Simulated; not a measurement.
# [TcS4]-: reading failed and doubtful runs

Aim: try 7 inputs for [TcS4]- as typed, read how each ends, and find what has to change.

Method: the settings change from run to run; program: unnamed code, Gaussian basis.

3 further runs of the same task are left out: 2 that didn't finish, 1 set aside as unsound or not needed.

## (1) The molecule

The structure was relaxed beforehand with PBE0-D4/def2-SVPD. Tc takes a core potential in def2 sets; no spin-orbit term is included.

5 atoms, charge -1, spin multiplicity 1.

Atoms are counted from 1 here; the program's logs count them from 0.

Bond lengths: Tc1–S2 2.122 Å, Tc1–S3 2.122 Å, Tc1–S4 2.122 Å, Tc1–S5 2.122 Å. Angles: S2–Tc1–S3 109.5°, S2–Tc1–S4 109.5°, S2–Tc1–S5 109.5°, S3–Tc1–S4 109.5°, S3–Tc1–S5 109.5°, S4–Tc1–S5 109.5°.

## (2) Input 1

Input file in.yaml:

```yaml
crystal:
  periodic: [false, false, false]
  atoms:
    - {symbol: Tc, position_ang: [-0.000002, 0.000000, -0.000017]}
    - {symbol: S, position_ang: [0.010282, -0.017045, 2.121982]}
    - {symbol: S, position_ang: [1.997277, 0.010294, -0.716986]}
    - {symbol: S, position_ang: [-1.007751, 1.736007, -0.688512]}
    - {symbol: S, position_ang: [-0.999816, -1.729266, -0.716468]}
basis:
  gaussian: {orbitals: def2-TZVP}
total_charge: -2
magnetization: {spin_polarized: true, initial_magnetization: 1}
hamiltonian: {xc: {name: wB97}, pseudopotentials: {relativity: scalar}}
scf: {omitted_lower_state_checks: [starts]}
output: {forces: true}
```

Launch:

```sh
> dft run in.yaml --threads 2 --pin off --events-out ev --progress --plain --max-ram 4352MiB
```

The program printed:

```text
Functional definition: wB97
  name "wB97"
  cite "Chai & Head-Gordon, J. Chem. Phys. 128, 084106 (2008) doi:10.1063/1.2834918"
  cite "Becke, J. Chem. Phys. 107, 8554 (1997) doi:10.1063/1.475007"
  parameter omega = 0.4/bohr
  parameter cx1 = 1.13116
  parameter cx2 = -2.74915
  parameter cx3 = 12.0900
  parameter cx4 = -5.71642
  parameter css1 = -2.55352
  parameter css2 = 11.8926
  parameter css3 = -26.9452
  parameter css4 = 17.0927
  parameter cos1 = 3.99051
  parameter cos2 = -17.0066
  parameter cos3 = 1.07292
  parameter cos4 = 8.88211
  # The coefficients of nought are those of the uniform gas.
  exchange = spin_sum(e_x_unif_sr(omega)*poly(b97_u_x, 1, cx1, cx2, cx3, cx4)) + exact_x_lr(omega)
  correlation = spin_sum(e_c_pw_same_spin*poly(b97_u_same, 1, css1, css2, css3, css4))
      + integral(e_c_pw_opposite_spin*poly(b97_u_opposite, 1, cos1, cos2, cos3, cos4))
these checks for a lower state are left out or cut short: starts
1398 factors; their error is unknown
368 factors; integrals over basis functions are off by at most 2.4e-5 eV
mean field evaluation 1: about -45632.6348 eV, gradient 6.1e1 eV
mean field evaluation 2: about -45533.2536 eV, gradient 1.8e2 eV
mean field evaluation 4: about -45649.1519 eV, gradient 3.1e0 eV
mean field evaluation 8: about -45649.1846 eV, gradient 1.6e-1 eV
mean field evaluation 16: about -45649.1734 eV, gradient 1.9e-3 eV
mean field evaluation 32: about -45649.1760 eV, gradient 3.4e-3 eV
Error: SIGTERM received: run cancelled behind 45 evaluations of the mean field
```

It took 3 min on 2 threads of Arm Neoverse N1, shared host.

**Diagnosis.** The run was stopped at its time limit, after 45 evaluations of the mean field. What it printed up to there is unfinished. The size of the job: 5 atoms, 188 basis functions. Remedy: restart with a longer limit. The input also asks for charge -2 and multiplicity 2, not those of the species named; set them back first.

## (3) Input 2

Input file in.yaml:

```yaml
crystal:
  periodic: [false, false, false]
  atoms:
    - {symbol: Tc, position_ang: [-0.000002, 0.000000, -0.000017]}
    - {symbol: S, position_ang: [0.010282, -0.017045, 2.121982]}
    - {symbol: S, position_ang: [1.997277, 0.010294, -0.716986]}
    - {symbol: S, position_ang: [-1.007751, 1.736007, -0.688512]}
    - {symbol: S, position_ang: [-0.999816, -1.729266, -0.716468]}
basis:
  gaussian: {orbitals: ANO-RCC-VTZP, fitting: {mean_field: cc-pVTZ-jkfit}}
total_charge: -1
hamiltonian: {xc: {name: BHLYP}, dispersion: d4}
scf: {omitted_lower_state_checks: [starts]}
```

The command is unchanged.

The program printed:

```text
Functional definition: BHLYP
  name "BHLYP"
  cite "Becke, J. Chem. Phys. 98, 1372 (1993) doi:10.1063/1.464304"
  cite "Becke, Phys. Rev. A 38, 3098 (1988) doi:10.1103/PhysRevA.38.3098"
  cite "Lee, Yang & Parr, Phys. Rev. B 37, 785 (1988) doi:10.1103/PhysRevB.37.785"
  parameter a = 0.5
  exchange = (1 - a)*b88_x + a*exact_x
  correlation = lyp_c
these checks for a lower state are left out or cut short: starts
Error: <dir> the basis set cc-pVTZ-JKFIT has no functions for Tc
```

Wall time 0.2 s (2 threads of Arm Neoverse N1, shared host).

Diagnosis: The program refused the input. The fitting set named has no entry for an element of this molecule. Cure: leave the fitting key out, or name a set that covers all elements and suits the basis.

## (4) Input 3

Input file in.yaml:

```yaml
crystal:
  periodic: [true, true, true]
  atoms:
    - {symbol: Tc, position_ang: [-0.000002, 0.000000, -0.000017]}
    - {symbol: S, position_ang: [0.010282, -0.017045, 2.121982]}
    - {symbol: S, position_ang: [1.997277, 0.010294, -0.716986]}
    - {symbol: S, position_ang: [-1.007751, 1.736007, -0.688512]}
    - {symbol: S, position_ang: [-0.999816, -1.729266, -0.716468]}
basis:
  gaussian: {orbitals: def2-mTZVPP}
total_charge: -1
hamiltonian: {xc: {name: BLYP}, dispersion: d3bj}
accuracy: high
output: {forces: true}
```

The command is unchanged.

The program printed:

```text
Error: YAML parse error: error: line 2 column 3: crystal: missing field `lattice` (a structure is typed as `lattice` and `atoms`, a molecule's as `atoms` in Å alone, or read from a run's directory, `checkpoint`)
 --> <input>:2:3
  |
1 | crystal:
2 |   periodic: [true, true, true]
  |   ^ crystal: missing field `lattice` (a structure is typed as `lattice` and `atoms`, a molecule's as `atoms` in Å alone, or read from a run's directory, `checkpoint`)
3 |   atoms:
4 |     - {symbol: Tc, position_ang: [-0.000002, 0.000000, -0.000017]}
  |
```

Run time: 0.05 s. Hardware: 2 threads of Arm Neoverse N1, shared host.

**Diagnosis.** The program refused the input. The molecule is marked periodic without a cell. To mend it, set periodic to false, or give a lattice.

## (5) Input 4

Input file in.yaml:

```yaml
crystal:
  periodic: [false, false, false]
  atoms:
    - {symbol: Tc, position_ang: [-0.000004, 0.000001, -0.000037]}
    - {symbol: S, position_ang: [0.022621, -0.037498, 4.668361]}
    - {symbol: S, position_ang: [4.394009, 0.022646, -1.577369]}
    - {symbol: S, position_ang: [-2.217053, 3.819215, -1.514726]}
    - {symbol: S, position_ang: [-2.199594, -3.804386, -1.576229]}
basis:
  gaussian: {orbitals: x2c-TZVPPall}
total_charge: -1
hamiltonian: {xc: {name: revPBE}, dispersion: d4}
scf: {lower_state_search: off}
```

The command is unchanged.

The program printed:

```text
Functional definition: revPBE
  name "revPBE"
  cite "Zhang & Yang, Phys. Rev. Lett. 80, 890 (1998) doi:10.1103/PhysRevLett.80.890"
  cite "Perdew, Burke & Ernzerhof, Phys. Rev. Lett. 77, 3865 (1996) doi:10.1103/PhysRevLett.77.3865"
  parameter kappa = 1.245
  parameter beta = 0.06672455060314922
  exchange = pbe_x(kappa = kappa, mu = beta*pi^2/3)
  correlation = pbe_c(beta = beta)
these checks for a lower state are left out or cut short: stability, starts, cluster_reference, orbital_swaps, neighbouring_geometries, increment
1717 factors; their error is unknown
mean field evaluation 1: about -159825.9201 eV, gradient 1.5e2 eV
mean field evaluation 2: about -155305.3532 eV, gradient 1.4e3 eV
mean field evaluation 4: about -155659.8480 eV, gradient 1.3e3 eV
mean field evaluation 8: about -160048.7712 eV, gradient 2.0e0 eV
mean field evaluation 16: about -160048.9090 eV, gradient 8.1e-5 eV
mean field -160048.90903357 eV, -5881.6889219369 hartree, gradient 2.7e-6 eV, S^2 0.000000; 0 other end points of the search recorded, 0 dependent functions left out
reference -160048.90910943 eV, -5881.6889247245 hartree; 54, 54 occupied and 193, 193 virtual orbitals, 1717 factors
Total energy: -160049.07158632 eV, -5881.6948956401 hartree
Relativity: scalar
Checks for a lower state left out: stability, starts, cluster_reference, orbital_swaps, neighbouring_geometries, increment
```

Wall time 9 s (2 threads of Arm Neoverse N1, shared host).

**Diagnosis.** The run converged, but a converged run isn't a right one. The geometry is stretched to more than twice its size. The shortest distance is 4.67 Å (Tc1–S3), against 2.12 Å in the relaxed molecule. Its energy is no property of the relaxed molecule. To mend it, use the relaxed coordinates.

## (6) Input 5

Input file in.yaml:

```yaml
crystal:
  periodic: [false, false, false]
  atoms:
    - {symbol: Tc, position_ang: [-0.054820, 0.101124, 0.035001]}
    - {symbol: S, position_ang: [-0.091570, 0.038138, 2.106579]}
    - {symbol: S, position_ang: [1.975127, 0.054952, -0.653262]}
    - {symbol: S, position_ang: [-0.903548, 1.622360, -0.782581]}
    - {symbol: S, position_ang: [-1.039668, -1.666439, -0.707740]}
basis:
  gaussian: {orbitals: def2-mTZVP, nuclear_model: gaussian}
total_charge: -1
hamiltonian: {xc: {name: wB97X-D}}
scf: {omitted_lower_state_checks: [starts]}
output: {forces: true}
```

The command is unchanged.

The program printed:

```text
Error: YAML parse error: error: line 12 column 19: hamiltonian.xc: no functional is named "wB97X-D"; the names, which are not case-sensitive, are SVWN5, SPW92, PBE, PBE0, PBEsol, revPBE, revPBE0, RPBE, rPW86-PBE, HSE06, wPBEh, LC-wPBE, HISS, HF, BLYP, B3LYP, B3LYP5, BHLYP, CAM-B3LYP, r2SCAN, r2SCANh, r2SCAN0, r2SCAN50, B97, wB97, wB97X, wB97X-V, B97M-V, wB97M-V, B2PLYP, B2GP-PLYP, PBE0-DH, PBE-QIDH
  --> <input>:12:19
   |
10 |   gaussian: {orbitals: def2-mTZVP, nuclear_model: gaussian}
11 | total_charge: -1
12 | hamiltonian: {xc: {name: wB97X-D}}
   |                   ^ hamiltonian.xc: no functional is named "wB97X-D"; the names, which are not case-sensitive, are SVWN5, SPW92, PBE, PBE0, PBEsol, revPBE, revPBE0, RPBE, rPW86-PBE, HSE06, wPBEh, LC-wPBE, HISS, HF, BLYP, B3LYP, B3LYP5, BHLYP, CAM-B3LYP, r2SCAN, r2SCANh, r2SCAN0, r2SCAN50, B97, wB97, wB97X, wB97X-V, B97M-V, wB97M-V, B2PLYP, B2GP-PLYP, PBE0-DH, PBE-QIDH
13 | scf: {omitted_lower_state_checks: [starts]}
14 | output: {forces: true}
   |
```

It took 0.05 s on 2 threads of Arm Neoverse N1, shared host.

**Diagnosis.** The program refused the input. The method's name isn't one that the program takes here. Its coordinates are also moved off the relaxed structure. Fix: name a functional that the program knows.

## (7) Input 6

Input file in.yaml:

```yaml
crystal:
  periodic: [false, false, false]
  atoms:
    - {symbol: Tc, position_ang: [-0.000002, 0.000000, -0.000017]}
    - {symbol: S, position_ang: [0.010282, -0.017045, 2.121982]}
    - {symbol: S, position_ang: [1.997277, 0.010294, -0.716986]}
    - {symbol: S, position_ang: [-1.007751, 1.736007, -0.688512]}
    - {symbol: S, position_ang: [-0.999816, -1.729266, -0.716468]}
basis:
  gaussian: {orbitals: def2-TZVPD}
total_charge: -1
hamiltonian: {xc: {name: HF}}
correlation: {method: mp2, frozen_orbitals: {Tc: 9}}
scf: {lower_state_search: light}
output: {forces: true}
```

The command is unchanged.

The program printed:

```text
Functional definition: HF
  name "HF"
  cite "Fock, Z. Phys. 61, 126 (1930) doi:10.1007/BF01340294"
  parent pbe
  exchange = exact_x
  correlation = 0
Error: "frozen_orbitals" has no count for S
```

It took 0.1 s on 2 threads of Arm Neoverse N1, shared host.

What is wrong: Refused before any calculation. Frozen orbitals are typed for one element alone, and the program wants a count for each. Fix: leave frozen_orbitals out, or give every element a count that its core really has.

## (8) Input 7

Input file in.yaml:

```yaml
crystal:
  periodic: [false, false, false]
  atoms:
    - {symbol: Tc, position_ang: [-0.000002, 0.000000, -0.000017]}
    - {symbol: S, position_ang: [0.010282, -0.017045, 2.121982]}
    - {symbol: S, position_ang: [1.997277, 0.010294, -0.716986]}
    - {symbol: S, position_ang: [-1.007751, 1.736007, -0.688512]}
    - {symbol: S, position_ang: [-0.999816, -1.729266, -0.716468]}
basis:
  gaussian: {orbitals: def2-SVP, final_grid: {core_spheres: 1, valence_spheres: 1, degree: 5}}
total_charge: -1
hamiltonian: {xc: {name: r2SCAN}}
scf: {lower_state_search: off}
output: {forces: true}
```

Launched as before.

The program printed:

```text
Functional definition: r2SCAN
  name "r2SCAN"
  cite "Furness, Kaplan, Ning, Perdew & Sun, J. Phys. Chem. Lett. 11, 8208 (2020) doi:10.1021/acs.jpclett.0c02405"
  cite "Furness, Kaplan, Ning, Perdew & Sun, J. Phys. Chem. Lett. 11, 9248 (2020) doi:10.1021/acs.jpclett.0c03077"
  parent r2scan
  parameter k0 = 0.174
  parameter k1 = 0.065
  parameter a1 = 4.9479
  exchange = r2scan_x(k0 = k0, k1 = k1, a1 = a1)
  correlation = r2scan_c
these checks for a lower state are left out or cut short: stability, starts, cluster_reference, orbital_swaps, neighbouring_geometries, increment
1142 factors; their error is unknown
mean field evaluation 1: about -45528.8150 eV, gradient 4.2e1 eV
mean field evaluation 2: about -45445.4785 eV, gradient 1.9e2 eV
mean field evaluation 4: about -45532.4904 eV, gradient 3.1e0 eV
mean field evaluation 8: about -45499.6591 eV, gradient 3.9e1 eV
mean field evaluation 16: about -45501.6853 eV, gradient 8.5e-3 eV
mean field -45501.68532334 eV, -1672.1560934826 hartree, gradient 8.0e-6 eV, S^2 0.000000; 0 other end points of the search recorded, 0 dependent functions left out
the calculation of the forces begins
reference -45501.68532539 eV, -1672.1560935582 hartree; 40, 40 occupied and 63, 63 virtual orbitals, 1142 factors
Total energy: -45501.68532539 eV, -1672.1560935582 hartree
Atom 0 at    -0.000002     0.000000    -0.000017 Å, force    -0.000100     0.000147    -0.000900 eV/Å
Atom 1 at     0.010282    -0.017045     2.121982 Å, force     0.012139    -0.019954     2.508381 eV/Å
Atom 2 at     1.997277     0.010294    -0.716986 Å, force     2.361103     0.011886    -0.847291 eV/Å
Atom 3 at    -1.007751     1.736007    -0.688512 Å, force    -1.191411     2.052211    -0.813385 eV/Å
Atom 4 at    -0.999816    -1.729266    -0.716468 Å, force    -1.181731    -2.044290    -0.846805 eV/Å
Dipole moment:     0.000006    -0.000003    -0.000000 e Å
Checks for a lower state left out: stability, starts, cluster_reference, orbital_swaps, neighbouring_geometries, increment
```

Wall time 3.4 s (2 threads of Arm Neoverse N1, shared host).

What is wrong: It ended without an error, which proves nothing about the input. The integration grid is far too coarse. Its energy carries the error of the grid. Cure: drop final_grid and take the default grid.

## (9) How the tries ended

| input | level | ended | cause | time |
| --- | --- | --- | --- | --- |
| 1 | wB97/def2-TZVP | timeout | the time limit | 3 min |
| 2 | BHLYP/ANO-RCC-VTZP | refused | the fitting set named has no entry for an element of this molecule | 0.2 s |
| 3 | BLYP/def2-mTZVPP | refused | the molecule is marked periodic without a cell | 0.05 s |
| 4 | revPBE/x2c-TZVPPall | converged | the geometry is stretched to more than twice its size | 9 s |
| 5 | wB97X-D/def2-mTZVP | refused | the method's name isn't one that the program takes here | 0.05 s |
| 6 | MP2/def2-TZVPD | refused | frozen orbitals are typed for one element alone, and the program wants a count for each | 0.1 s |
| 7 | r2SCAN/def2-SVP | converged | the integration grid is far too coarse | 3.4 s |

**Reading.** 1 timeout, 4 refused, 2 converged. A refusal costs next to no computing time. The dangerous case is the input that converges on a wrong geometry, charge, spin, basis or grid: often only a look at the input shows it.
